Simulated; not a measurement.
# Be₂H₂ (singlet): wave-function methods side by side at distance Be1–H3 = 2.973 Å, cc-pVDZ, part 2 of 2

Gaussian basis; cc-pVDZ, core rule «outside noble gas», up to 2 orbitals frozen. Earlier steps stand in the parts before.

### 9 CASSCF and MRCISD+Q, 2 electrons in 2 orbitals

in.yaml

```yaml
crystal:
  periodic: [false, false, false]
  atoms:
    - {symbol: Be, position_ang: [0.000000, 0.000000, 0.646360]}
    - {symbol: Be, position_ang: [0.000000, 0.000000, -1.459100]}
    - {symbol: H, position_ang: [0.000000, 0.000000, 3.619359]}
    - {symbol: H, position_ang: [0.000000, 0.000000, -2.806618]}
basis:
  gaussian: {orbitals: cc-pVDZ}
correlation: {method: fic_mrcisd_q, electrons: outside_noble_gas, active_space: {window: {electrons: 2, orbitals: 2}}}
```

On the command line:

```sh
dft run in.yaml --threads 1 --pin off --events-out ev --progress --plain --max-ram 2393MiB
```

Output:

```text
Functional definition: HF
  name "HF"
  cite "Fock, Z. Phys. 61, 126 (1930) doi:10.1007/BF01340294"
  parent pbe
  exchange = exact_x
  correlation = 0
344 factors; integrals over basis functions are off by at most 1.4e-3 eV
mean field evaluation 1: about -819.7097 eV, gradient 1.5e1 eV
mean field evaluation 2: about -819.7383 eV, gradient 1.5e1 eV
mean field evaluation 4: about -822.5500 eV, gradient 1.9e0 eV
mean field evaluation 8: about -822.5921 eV, gradient 7.5e-4 eV
mean field -822.59211206 eV, -30.2297025452 hartree, gradient 9.3e-6 eV, S^2 0.000000; 0 other end points of the search recorded, 0 dependent functions left out; unrestricted orbitals would lower it
reference -822.59211206 eV, -30.2297025452 hartree; 5, 5 occupied and 33, 33 virtual orbitals, 344 factors
state -824.10225712 eV, -30.2851993525 hartree
contracted CI cycle   1: correlation 0.00000000 eV, 0.0000000000 hartree, residual 9.30e0 eV
contracted CI cycle   2: correlation -2.03290988 eV, -0.0747080602 hartree, residual 1.60e0 eV
contracted CI cycle   3: correlation -2.10229403 eV, -0.0772578806 hartree, residual 4.67e-1 eV
contracted CI cycle   4: correlation -2.11015505 eV, -0.0775467678 hartree, residual 1.85e-1 eV
contracted CI cycle   5: correlation -2.11113326 eV, -0.0775827162 hartree, residual 7.36e-2 eV
contracted CI cycle   6: correlation -2.11131065 eV, -0.0775892353 hartree, residual 3.38e-2 eV
contracted CI cycle   7: correlation -2.11134754 eV, -0.0775905908 hartree, residual 1.29e-2 eV
contracted CI cycle   8: correlation -2.11135230 eV, -0.0775907657 hartree, residual 4.87e-3 eV
contracted CI cycle   9: correlation -2.11135295 eV, -0.0775907897 hartree, residual 1.91e-3 eV
contracted CI cycle  10: correlation -2.11135306 eV, -0.0775907939 hartree, residual 8.60e-4 eV
state -824.10225712 eV, -30.2851993525 hartree; corrected -826.37443473 eV, -30.3687003397 hartree
Total energy: -826.37443473 eV, -30.3687003397 hartree
```

Wall time 0.44 s (1 thread of Arm Neoverse V1, shared host).

From the report: 4 determinants; active occupations 1.66, 0.34.

### 10 CASSCF and NEVPT2, 2 electrons in 2 orbitals

in.yaml, as its differences from that of step 9:

```diff
@@ -9,2 +9,2 @@
   gaussian: {orbitals: cc-pVDZ}
-correlation: {method: fic_mrcisd_q, electrons: outside_noble_gas, active_space: {window: {electrons: 2, orbitals: 2}}}
+correlation: {method: sc_nevpt2, electrons: outside_noble_gas, active_space: {window: {electrons: 2, orbitals: 2}}}
```

Same command.

Output:

```text
Functional definition: HF
  name "HF"
  cite "Fock, Z. Phys. 61, 126 (1930) doi:10.1007/BF01340294"
  parent pbe
  exchange = exact_x
  correlation = 0
344 factors; integrals over basis functions are off by at most 1.4e-3 eV
mean field evaluation 1: about -819.7097 eV, gradient 1.5e1 eV
mean field evaluation 2: about -819.7383 eV, gradient 1.5e1 eV
mean field evaluation 4: about -822.5500 eV, gradient 1.9e0 eV
mean field evaluation 8: about -822.5921 eV, gradient 7.5e-4 eV
mean field -822.59211206 eV, -30.2297025452 hartree, gradient 9.3e-6 eV, S^2 0.000000; 0 other end points of the search recorded, 0 dependent functions left out; unrestricted orbitals would lower it
reference -822.59211206 eV, -30.2297025452 hartree; 5, 5 occupied and 33, 33 virtual orbitals, 344 factors
state -824.10225712 eV, -30.2851993525 hartree
state -824.10225712 eV, -30.2851993525 hartree; corrected -825.65327498 eV, -30.3421982075 hartree
Total energy: -825.65327498 eV, -30.3421982075 hartree
```

Run time: 0.33 s. Hardware: 1 thread of Arm Neoverse V1, shared host.

From the report: 4 determinants; active occupations 1.66, 0.34.

### 11 Full CI

in.yaml, as its differences from that of step 10:

```diff
@@ -9,2 +9,2 @@
   gaussian: {orbitals: cc-pVDZ}
-correlation: {method: sc_nevpt2, electrons: outside_noble_gas, active_space: {window: {electrons: 2, orbitals: 2}}}
+correlation: {method: fci, electrons: outside_noble_gas}
```

The command is unchanged.

Output:

```text
Functional definition: HF
  name "HF"
  cite "Fock, Z. Phys. 61, 126 (1930) doi:10.1007/BF01340294"
  parent pbe
  exchange = exact_x
  correlation = 0
652 factors; integrals over basis functions are off by at most 2.3e-7 eV
mean field evaluation 1: about -819.7116 eV, gradient 1.5e1 eV
mean field evaluation 2: about -819.7408 eV, gradient 1.5e1 eV
mean field evaluation 4: about -822.5482 eV, gradient 1.9e0 eV
mean field evaluation 8: about -822.5921 eV, gradient 8.0e-4 eV
mean field -822.59214564 eV, -30.2297037794 hartree, gradient 8.8e-6 eV, S^2 0.000000; 0 other end points of the search recorded, 0 dependent functions left out; unrestricted orbitals would lower it
mean field evaluation 16: about -823.6567 eV, gradient 2.0e0 eV
unrestricted determinant -823.70488038 eV, -30.2705960269 hartree, S^2 0.8516
2 core orbitals not correlated: weight in the atoms' cores, before any rotation towards them, 1.000 or more for the frozen orbitals, at most 0.000 for the correlated occupied ones
reference -822.59214564 eV, -30.2297037794 hartree; 3, 3 occupied and 33, 33 virtual orbitals, 652 factors
state -826.34019921 eV, -30.3674422075 hartree
Total energy: -826.34019921 eV, -30.3674422075 hartree
```

Run time: 76 s. Hardware: 1 thread of Arm Neoverse V1, shared host; peak memory 1.2 GiB.

From the report: 12,825,800 determinants, symmetry A1.

### 12 Natural occupations

Natural occupations of the FCI state about the gap (report; correlated orbitals 1 to 10): 1.954, 1.898, 1.654, 0.332, 0.038, 0.038, 0.020, 0.011, 0.011, 0.011. The count of effectively unpaired electrons, Σ n²(2 − n)², is 0.69; a single determinant of this spin has 0.

### 13 All levels against the top one

The yardstick is full CI for this spin, exact in this basis with these frozen cores. Rows without a time are mean-field rows or come out of runs for another level: lower rungs of the coupled-cluster runs, CASSCF and MRCISD of the multireference runs, or the Hartree-Fock search. The times of RCCSD(T), UCCSD(T) include forces.

Differences are taken before rounding.

```csv
method,energy from the lowest RHF (kcal/mol),from FCI (kcal/mol),time
RHF,0.00,+86.43,
UHF,-25.66,+60.77,
RMP2,-53.73,+32.70,
UMP2,-62.20,+24.24,
CISD,-74.76,+11.67,0.7 s
RCCSD,-83.01,+3.42,
UCCSD,-82.87,+3.56,
RCCSD(T),-85.72,+0.72,0.7 s
UCCSD(T),-84.69,+1.74,2.3 s
BCCD(T),-85.50,+0.93,0.52 s
RCCSDT,-86.27,+0.16,
UCCSDT,-86.23,+0.20,
RCCSDT(Q),-86.43,0.00,1.9 s
UCCSDT(Q),-86.41,+0.02,8 s
CASSCF pair,-34.82,+51.61,
NEVPT2 pair,-70.59,+15.84,0.33 s
MRCISD pair,-83.51,+2.92,
MRCISD+Q pair,-87.22,-0.79,0.44 s
FCI,-86.43,0,76 s
```

Among the levels timed on like hardware and quicker than the yardstick, those that no quicker one beats, quickest first: NEVPT2 pair (0.33 s, +15.84 kcal/mol); MRCISD+Q pair (0.44 s, -0.79 kcal/mol); RCCSD(T) (0.7 s, +0.72 kcal/mol); RCCSDT(Q) (1.9 s, 0.00 kcal/mol). Runs this short are mostly start-up, so their order is noise.

The program flags UCCSDT(Q) as in doubt (see the logs), so those rows may rest on another solution.

### 14 What came out

What follows sums up all 2 parts.

| quantity | value |
| --- | --- |
| FCI from the RHF energy | -3.7481 eV |
| RMP2 from FCI | +32.70 kcal/mol |
| UMP2 from FCI | +24.24 kcal/mol |
| RCCSD from FCI | +3.42 kcal/mol |
| RCCSD(T) from FCI | +0.72 kcal/mol |
| UCCSD(T) from FCI | +1.74 kcal/mol |
| RCCSDT(Q) from FCI | 0.00 kcal/mol |
| UCCSDT(Q) from FCI | +0.02 kcal/mol |
| NEVPT2 pair from FCI | +15.84 kcal/mol |
| MRCISD+Q pair from FCI | -0.79 kcal/mol |
| levels within 1 kcal/mol (43 meV) | RCCSD(T), BCCD(T), RCCSDT, UCCSDT, RCCSDT(Q), UCCSDT(Q), MRCISD+Q pair |
| T1 diagnostic | 0.062 |
| effectively unpaired electrons | 0.69 |

What this shows: RCCSD(T) misses by +0.72 kcal/mol, 0.8 % of the correlation energy. CCSD(T) misses by +0.72 kcal/mol on the restricted determinant and by +1.74 kcal/mol on the unrestricted one; the two need not hold the same state or core. MRCISD+Q pair falls below full CI: the +Q correction isn't variational, and the cores differ from full CI's. The occupations show static correlation (0.69 effectively unpaired electrons where one determinant has 0). Of the multireference levels listed MRCISD+Q pair comes nearest in total energy (-0.79 kcal/mol), which doesn't show that its space is the better one. These misses are within one basis, not against nature.
